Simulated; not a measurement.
# Si: a line through a two-coordinate scan, part 2 of 2

Aim: follow the energy of Si (P6_3/mmc, No. 194; 4 atoms in the cell) along one coordinate, strain +e along x and -e along y, with the other held at engineering shear strain xy = −6 %.

DFT PBE, scalar-relativistic, plane waves, PAW. Earlier steps stand in the parts before.

## Step 8: The run at (−6 %, 1.75 %)

The input, input.yaml:

```yaml
crystal:
  lattice:
    - [3.9184761432, -0.1155324661, 0.0]
    - [-2.0592921222, 3.3345363914, 0.0]
    - [0.0, 0.0, 6.3646810974]
  atoms:
    - { symbol: Si, position: [0.3333333333, 0.6666666667, 0.0629320729] }
    - { symbol: Si, position: [0.6666666667, 0.3333333333, 0.5629320729] }
    - { symbol: Si, position: [0.3333333333, 0.6666666667, 0.4370679271] }
    - { symbol: Si, position: [0.6666666667, 0.3333333333, 0.9370679271] }
basis:
  ecutwfc: 420
kpoints:
  mp_grid: { grid: [12, 12, 6] }
hamiltonian:
  xc: pbe
  pseudopotentials: { kind: paw, paw: { folder: soft_1 } }
scf:
  occupations: { method: gaussian, width: 0.05 }
output:
  forces: true
  stress: true
  eigenvalues: true
```

Launch:

```sh
$ dft run input.yaml --threads 2 --pin off --max-ram 4096MiB --backend cpu --events-out ev --progress --plain --runs-dir out
```

The program printed, cut to the lines that bear on the results:

```text
[...]
SCF converged after 6 iterations
Free energy (F): -2543.099348 eV
[...]
E sigma→0 (E₀):  -2543.099322 eV
Entropy (-TS):   -0.000052 eV (-0.013 meV/atom)
Fermi energy:    6.455824 eV
[...]
--- Forces (eV/Å), atoms counted from 1 ---
  atom   1  Si     0.40187904    -0.23548755     0.03618342
  atom   2  Si    -0.40187904     0.23548755     0.03618342
  atom   3  Si     0.40187904    -0.23548755    -0.03618342
  atom   4  Si    -0.40187904     0.23548755    -0.03618342
[...]
--- Stress (GPa, compression-positive) ---
       -2.399936       5.013877       0.000000
        5.013877       3.451800       0.000000
        0.000000       0.000000       0.063706
  P = ⅓ Tr σ = 0.3719 GPa (3.719 kbar)
--- Band table (eV; the first three rows and the last of 296) ---
  k-point 0: bands = ["-5.8335", "-3.5923", "-0.8818", "4.5795", "4.9624", "5.9278", "6.1224", "6.4260", "6.9604", "8.2571", "8.5494", "8.6500"]
[...]
```

Run time: 14 s. Hardware: 2 threads of Arm Neoverse N1, shared host; peak memory 0.5 GiB.

That is 26 meV/atom from the zero.

## Step 9: Point (−6 %, 3.50 %)

Changes to input.yaml since step 8:

```diff
@@ -2,4 +2,4 @@
   lattice:
-    - [3.9184761432, -0.1155324661, 0.0]
-    - [-2.0592921222, 3.3345363914, 0.0]
+    - [3.9858700817, -0.1155324661, 0.0]
+    - [-2.0929890915, 3.2761715285, 0.0]
     - [0.0, 0.0, 6.3646810974]
@@ -23 +23,5 @@
   eigenvalues: true
+  write_density: true
+  write_potential: true
+  elf: true
+  volumetric_format: npy
```

Launch:

```sh
$ dft run input.yaml --threads 2 --pin off --max-ram 4096MiB --backend cpu --events-out ev --progress --plain --runs-dir out
```

The program printed, cut to the lines that bear on the results:

```text
[...]
SCF converged after 6 iterations
Free energy (F): -2543.020007 eV
[...]
E sigma→0 (E₀):  -2543.019905 eV
Entropy (-TS):   -0.000202 eV (-0.051 meV/atom)
Fermi energy:    6.378449 eV
[...]
--- Forces (eV/Å), atoms counted from 1 ---
  atom   1  Si     0.35554606    -0.56663742     0.06815735
  atom   2  Si    -0.35554606     0.56663742     0.06815735
  atom   3  Si     0.35554606    -0.56663742    -0.06815735
  atom   4  Si    -0.35554606     0.56663742    -0.06815735
[...]
--- Stress (GPa, compression-positive) ---
       -4.998630       4.908905       0.000000
        4.908905       6.842859       0.000000
        0.000000       0.000000       0.062848
  P = ⅓ Tr σ = 0.6357 GPa (6.357 kbar)
--- Band table (eV; the first three rows and the last of 296) ---
  k-point 0: bands = ["-5.8363", "-3.5975", "-0.8827", "4.5372", "5.0238", "5.9379", "6.0974", "6.4854", "6.8284", "8.2211", "8.5341", "8.8901"]
[...]
```

It took 20 s on 2 threads of Arm Neoverse N1, shared host; peak memory 0.51 GiB.

Density in a lattice plane of the grid's cell (edges 3.99 and 6.36 Å, at 0.333 of the third edge), which holds Si.

Values in e/Å³, 12 rows by 8 columns:
```
0.22 0.14 0.15 0.27 0.34 0.18 0.21 0.36
0.11 0.06 0.07 0.15 0.33 0.44 0.42 0.26
0.07 0.04 0.04 0.11 0.29 0.51 0.46 0.22
0.11 0.06 0.07 0.15 0.33 0.44 0.42 0.26
0.22 0.14 0.15 0.27 0.34 0.18 0.21 0.36
0.32 0.24 0.25 0.34 0.42 0.24 0.30 0.44
0.25 0.22 0.22 0.23 0.26 0.26 0.28 0.27
0.13 0.15 0.14 0.11 0.09 0.09 0.09 0.11
0.09 0.12 0.11 0.07 0.05 0.04 0.04 0.06
0.13 0.15 0.14 0.11 0.09 0.09 0.09 0.11
0.25 0.22 0.22 0.23 0.26 0.26 0.28 0.27
0.32 0.24 0.25 0.34 0.42 0.24 0.30 0.44
```
Columns run along the first of these edges and rows up along the second, over one cell in 8 and 12 even steps from the bottom left corner. Atoms in the plane (fractional): Si at (0.67, 0.56), Si at (0.67, 0.94).

ELF in the same plane.

Ten even steps from ' ' (0.03) to '@' (0.95):
```
%%**++++**##%%%%**======--++##%%
**++----==**##**++----==--==****
--::....::--++**************++++
::        ..--**%%@@@@@@@@%%**==
..        ..--**%%@@@@@@@@%%**==
::        ..--**%%@@@@@@@@%%**==
--::....::--++**************++++
**++----==**##**++----==--==****
%%**++++**##%%%%**======--++##%%
%%##****##%%%%%%##++--::==**%%%%
%%##****##%%%%%%##**====++##%%%%
**++++++++********++====++******
==============----::::::::----==
::--====--::....            ....
::--====--::..                ..
::--====--::....            ....
==============----::::::::----==
**++++++++********++====++******
%%##****##%%%%%%##**====++##%%%%
%%##****##%%%%%%##++--::==**%%%%
```
Columns run along the first of these edges and rows up along the second, over one cell in 16 and 20 even steps from the bottom left corner. Atoms in the plane (fractional): Si at (0.67, 0.56), Si at (0.67, 0.94).

Both are smooth fields of the valence electrons: close to the nuclei they are not physical.

Maxima of ELF outside the ion cores: 0.96 on the Si–Si line, 1.1 Å from Si.

Energy on the map's scale: 46 meV/atom.

## Step 10: Point (−6 %, 5.25 %)

Changes to input.yaml since step 9:

```diff
@@ -2,4 +2,4 @@
   lattice:
-    - [3.9858700817, -0.1155324661, 0.0]
-    - [-2.0929890915, 3.2761715285, 0.0]
+    - [4.0532640203, -0.1155324661, 0.0]
+    - [-2.1266860608, 3.2178066657, 0.0]
     - [0.0, 0.0, 6.3646810974]
@@ -23,5 +23 @@
   eigenvalues: true
-  write_density: true
-  write_potential: true
-  elf: true
-  volumetric_format: npy
```

Launch:

```sh
$ dft run input.yaml --threads 2 --pin off --max-ram 4096MiB --backend cpu --events-out ev --progress --plain --runs-dir out
```

The program printed, cut to the lines that bear on the results:

```text
Warning: RAYON_NUM_THREADS=2 ignored (pool sized by the plan → 2); use --threads N
[...]
[... 3 set-up lines as earlier in the session ...]
[...]
Crystal: 4 atoms, lattice volume = 81.448 Å³
Basis set: ecut = 420 eV, 1593 PW (Γ), exchange–correlation on 60×54×90 points (8 copies of the dense FFT grid, shifted against one another)
Bands: 12, of which v1, the nominal top of the filled ones, is band 8 counted from 1 (7 counted from 0)
[... 2 set-up lines as earlier in the session ...]
k-points: 296 of 864
[...]
SCF iter   1: F=—  HF=-2543.281134 eV  |F-HF|=—  |Δ(HF+E_count)|=         —  Δρ=4.60e-2  dr2=1.63e0  ethr=3.10e-3  ⟨swp⟩=7.3  Hψ=28682  notcnv=0
[...]
SCF iter   7: F=-2542.886642 eV  HF=-2542.886642 eV  |F-HF|=1.55e-9  |Δ(HF+E_count)|=   4.00e-8  Δρ=2.20e-6  dr2=4.78e-9  ethr=6.25e-10  ⟨swp⟩=4.8  Hψ=12346  notcnv=0
[...]
SCF converged after 7 iterations
Free energy (F): -2542.886642 eV
[...]
E sigma→0 (E₀):  -2542.886503 eV
Entropy (-TS):   -0.000278 eV (-0.069 meV/atom)
Fermi energy:    6.298638 eV
[...]
--- Forces (eV/Å), atoms counted from 1 ---
  atom   1  Si     0.32255831    -0.95137983     0.12877642
  atom   2  Si    -0.32255831     0.95137983     0.12877642
  atom   3  Si     0.32255831    -0.95137983    -0.12877642
  atom   4  Si    -0.32255831     0.95137983    -0.12877642
[...]
--- Stress (GPa, compression-positive) ---
       -7.338530       4.759038       0.000000
        4.759038      10.507807      -0.000000
        0.000000      -0.000000       0.077587
  P = ⅓ Tr σ = 1.0823 GPa (10.823 kbar)
--- Band table (eV; the first three rows and the last of 296) ---
  k-point 0: bands = ["-5.8417", "-3.6069", "-0.8841", "4.5108", "5.0723", "5.9593", "6.0905", "6.5444", "6.6942", "8.1135", "8.5051", "8.8532"]
[...]
```

Run time: 16 s. Hardware: 2 threads of Arm Neoverse N1, shared host; peak memory 0.5 GiB.

That is 79 meV/atom from the zero.

## Step 11: The run at (−6 %, 7.00 %)

Changes to input.yaml since step 10:

```diff
@@ -2,4 +2,4 @@
   lattice:
-    - [4.0532640203, -0.1155324661, 0.0]
-    - [-2.1266860608, 3.2178066657, 0.0]
+    - [4.1206579589, -0.1155324661, 0.0]
+    - [-2.1603830301, 3.1594418028, 0.0]
     - [0.0, 0.0, 6.3646810974]
```

Launch:

```sh
$ dft run input.yaml --threads 2 --pin off --max-ram 4096MiB --backend cpu --events-out ev --progress --plain --runs-dir out
```

The program printed, cut to the lines that bear on the results:

```text
Warning: RAYON_NUM_THREADS=2 ignored (pool sized by the plan → 2); use --threads N
[...]
[... 3 set-up lines as earlier in the session ...]
[...]
Crystal: 4 atoms, lattice volume = 81.273 Å³
Basis set: ecut = 420 eV, 1585 PW (Γ), exchange–correlation on 60×54×90 points (8 copies of the dense FFT grid, shifted against one another)
Bands: 12, of which v1, the nominal top of the filled ones, is band 8 counted from 1 (7 counted from 0)
[... 2 set-up lines as earlier in the session ...]
k-points: 296 of 864
[...]
SCF iter   1: F=—  HF=-2543.120784 eV  |F-HF|=—  |Δ(HF+E_count)|=         —  Δρ=4.65e-2  dr2=1.70e0  ethr=3.10e-3  ⟨swp⟩=7.4  Hψ=28881  notcnv=0
[...]
SCF iter   7: F=-2542.697833 eV  HF=-2542.697833 eV  |F-HF|=2.11e-9  |Δ(HF+E_count)|=   6.27e-8  Δρ=2.27e-6  dr2=5.15e-9  ethr=6.25e-10  ⟨swp⟩=4.7  Hψ=12339  notcnv=0
[...]
SCF converged after 7 iterations
Free energy (F): -2542.697833 eV
[...]
E sigma→0 (E₀):  -2542.697737 eV
Entropy (-TS):   -0.000191 eV (-0.048 meV/atom)
Fermi energy:    6.234554 eV
[...]
--- Forces (eV/Å), atoms counted from 1 ---
  atom   1  Si     0.29618583    -1.38387982     0.22079027
  atom   2  Si    -0.29618583     1.38387982     0.22079027
  atom   3  Si     0.29618583    -1.38387982    -0.22079027
  atom   4  Si    -0.29618583     1.38387982    -0.22079027
[...]
--- Stress (GPa, compression-positive) ---
       -9.457786       4.580082       0.000000
        4.580082      14.539307       0.000000
        0.000000       0.000000       0.186848
  P = ⅓ Tr σ = 1.7561 GPa (17.561 kbar)
--- Band table (eV; the first three rows and the last of 296) ---
  k-point 0: bands = ["-5.8482", "-3.6190", "-0.8841", "4.5008", "5.1099", "5.9940", "6.1022", "6.5675", "6.6047", "8.0050", "8.4564", "8.7365"]
[...]
```

It took 16 s on 2 threads of Arm Neoverse N1, shared host; peak memory 0.5 GiB.

Energy on the map's scale: 126 meV/atom.

## Step 12: What came out

What follows sums up all 2 parts.

```
strain +e along x and -e along y (%)  step  energy (meV/atom)  slope (meV/atom per %)  pressure (GPa)  band gap on the k-mesh (eV)  largest force on an atom (eV/Å)
                               −7.00     3                124                     −29            1.67                        0.000                             1.22
                               −5.25     4                 79                     −22            1.08                        0.000                             1.01
                               −3.50     5                 46                     −15            0.66                        0.000                             0.80
                               −1.75     6                 26                      −8            0.39                        0.000                             0.60
                                0.00     7                 20                       0            0.28                        0.014                             0.46
                                1.75     8                 26                       7            0.37                        0.074                             0.47
                                3.50     9                 46                      15            0.64                        0.000                             0.67
                                5.25    10                 79                      23            1.08                        0.000                             1.01
                                7.00    11                126                      31            1.76                        0.000                             1.43
```

Energies count from the relaxed crystal. Slopes come from the forces (and the stress, where the cell changes), not from differences of energies.

**Reading.** The lowest point computed on the line is at 0.00 %, 20 meV/atom from the zero. Energies and slopes round the minimum, fitted together, put the minimum at 0.044 %, with a curvature of about 4.3 meV/atom per %². Divided by the reference volume, that is a stiffness of about 340 GPa for this pattern of strain, with the ions clamped. The highest point computed, at 7.00 %, lies 107 meV/atom above the lowest. The gap on the mesh reads zero on part of the line; semilocal functionals close small gaps early. This is one cut through a surface in two coordinates; the map's lowest point lies off it. The gap on the mesh closes on part of the grid.
